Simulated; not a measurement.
# CrPbI: what a guessed cell relaxes into, part 4 of 4

Aim: relax a trial structure of CrPbI and see where it ends.

DFT PBE, scalar-relativistic, plane waves, PAW. Earlier steps stand in the parts before.

### Step 5. Relaxation repeated from the relaxed cell

input.yaml

```yaml
crystal:
  lattice:
    - [3.6670941635, 0.0, 0.0]
    - [-1.8335470818, 3.1757967037, 0.0]
    - [0.0, 0.0, 33.215236855]
  atoms:
    - { symbol: Cr, position: [0.3333333333, 0.6666666667, 0.2492716106], spin: 4.19 }
    - { symbol: Pb, position: [0.3333333333, 0.6666666667, 0.3361902692] }
    - { symbol: I, position: [0.6666666667, 0.3333333333, 0.1951562121] }
  periodic: [true, true, false]
basis:
  ecutwfc: 420
kpoints:
  mp_grid: { grid: [12, 12, 1] }
hamiltonian:
  xc: pbe
scf:
  occupations: { method: gaussian, width: 0.1 }
output:
  forces: true
  stress: true
  eigenvalues: true
  populations: true
  write_density: true
  write_potential: true
  elf: true
  volumetric_format: npy
magnetization:
  spin_polarized: true
relax:
  adjacent_minimum: "off"
  f_tol: 0.01
  max_steps: 80
  cell: { stress_2d_tol: 0.02 }
```

Launch:

```sh
$ dft run input.yaml --threads 1 --pin off --max-ram 2560MiB --backend cpu --events-out ev --progress --plain --runs-dir out
```

Standard output, cut to the lines that bear on the results:

```text
Warning: RAYON_NUM_THREADS=1 ignored (pool sized by the plan → 1); use --threads N
[...]
Pseudopotentials: kind: paw
Pseudopotential: Cr, paw, valence charge 14, recommended cutoff 420 eV (normal), Cr.paw
Pseudopotential: Pb, paw, valence charge 14, recommended cutoff 420 eV (normal), Pb.paw
Pseudopotential: I, paw, valence charge 17, recommended cutoff 420 eV (normal), I.paw
Functional definition: PBE
[...]
Crystal: 3 atoms, lattice volume = 386.823 Å³
Basis set: ecut = 420 eV, 7527 PW (Γ), exchange–correlation on 50×50×450 points (8 copies of the dense FFT grid, shifted against one another)
[...]
WARN: The output density's exchange-correlation potential varies sharply where the density is thin. Do not read a vacuum level from v_tot or v_xc, or from such a field of the output density. On a cell that repeats whose density bears no net charge and no dipole along the vacuum's axis use [...]
  cell:  # Å, volume = 386.8228 Å³
    - [3.667094163522721, 2.8867506628041818e-11, 0.0]
    - [-1.8335470817863606, 3.175796703665889, 0.0]
    - [0.0, 0.0, 33.215236855]
  atoms:
    - { symbol: Cr, position: [0.33333333333333337, 0.6666666666666666, 0.24927161060000005] }
    - { symbol: Pb, position: [0.33333333333333337, 0.6666666666666666, 0.3361902692] }
    - { symbol: I, position: [0.6666666666666667, 0.3333333333333333, 0.19515621210000003] }
--- Löwdin populations: 3 sites ---
  site symbol       q [e]    m [muB]
     0     Cr     13.5071     4.3106
     1     Pb     14.0992    -0.0622
     2      I     17.1983     0.0127
  spilling = 0.004341 (of n_electrons = 45.000000)
```

Run time: 2.7 min. Hardware: 1 thread of Intel Xeon at 2.70GHz, shared host; peak memory 0.83 GiB.

Relaxation path:

```csv
step,energy from step 1 (eV/cell),largest force component (eV/Å),area (Å²)
1,0.0000,0.0006,11.646
2,0.0000,0.0006,11.646
```

Step 1 is the start. The plane-wave basis is chosen anew at step 2, where the geometry repeats and the energy can jump.

```csv
,before,after
a (Å),3.667,3.667
b (Å),3.667,3.667
γ (°),120.0,120.0
area (Å²/atom),3.88,3.88
thickness between outermost nuclei (Å),4.68,4.68
shortest distance (Å),2.777,2.777
layer group,p3m1 (No. 69),p3m1 (No. 69)
```

By site:

```csv
atom,moment in the atom's sphere (μB),Löwdin electrons
Cr1,3.81,13.51
Pb2,0.00,14.10
I3,-0.02,17.20
```

The Löwdin counts miss 0.20 of the 45 electrons, which the atomic orbitals do not span, so they are no charges.

Density in a lattice plane of the grid's cell (edges 3.67 and 33.22 Å, at 0.667 of the third edge), which holds Cr and Pb.

Ten even steps from ' ' (0.00 e/Å³) to '@' (20.27 e/Å³):
```
            
            
            
            
            
            
            
            
            
            
            
            
    ::      
            
  ..@@..    
            
            
            
            
            
```
Columns run along the first of these edges and rows up along the second, over one cell in 6 and 20 even steps from the bottom left corner. Atoms in the plane (fractional): Cr at (0.33, 0.25), Pb at (0.33, 0.34).

ELF in the same plane.

Ten even steps from ' ' (0.00) to '@' (0.94):
```
            
            
            
            
            
            
            
            
            
            
            
..::--::..  
----..----::
--======--..
..**@@**..::
##--..--####
--      --++
            
            
            
```
Columns run along the first of these edges and rows up along the second, over one cell in 6 and 20 even steps from the bottom left corner. Atoms in the plane (fractional): Cr at (0.33, 0.25), Pb at (0.33, 0.34).

Both are smooth fields of the valence electrons: close to the nuclei they are not physical.

Spin density (up less down) in a lattice plane of the grid's cell (edges 3.67 and 33.22 Å, at 0.667 of the third edge), which holds Cr and Pb.

Ten even steps from ' ' (0.00 e/Å³) to '@' (5.19 e/Å³):
```
            
            
            
            
            
            
            
            
            
            
            
            
            
            
  ::@@::    
            
            
            
            
            
```
Columns run along the first of these edges and rows up along the second, over one cell in 6 and 20 even steps from the bottom left corner. Atoms in the plane (fractional): Cr at (0.33, 0.25), Pb at (0.33, 0.34).

Maxima of ELF outside the ion cores: 0.80 beside I, off the lines to its neighbours, 1.3 Å from I; 0.71 on the I–Cr line, 1.2 Å from I; 0.50 beside Pb, off the lines to its neighbours, 1.6 Å from Pb.

### Step 6. What came out

What follows sums up all 4 parts. Changes of volume or cell count from the first structure of part 1.

| quantity | value |
| --- | --- |
| symmetry at the end (tolerance 0.05 Å) | layer group p3m1 (No. 69) |
| relaxed cell | a = 3.667 Å, b = 3.667 Å, γ = 120.0° |
| area | 3.88 Å²/atom |
| thickness between outermost nuclei | 4.68 Å |
| energy over the elements | +0.52 eV/atom |
| gap on the mesh | none (metal) |
| total moment | 4.33 μB/cell |

**Reading.** The layer group p3m1 (No. 69) is kept, and the area per atom shrinks by 34.6 % from the first guess. The formation energy is positive, so the separate elements lie lower. No finished test with a distortion of lower symmetry is shown, so the end may be a saddle point. Spin-orbit coupling is left out for I, Pb. Other magnetic orders were not searched.
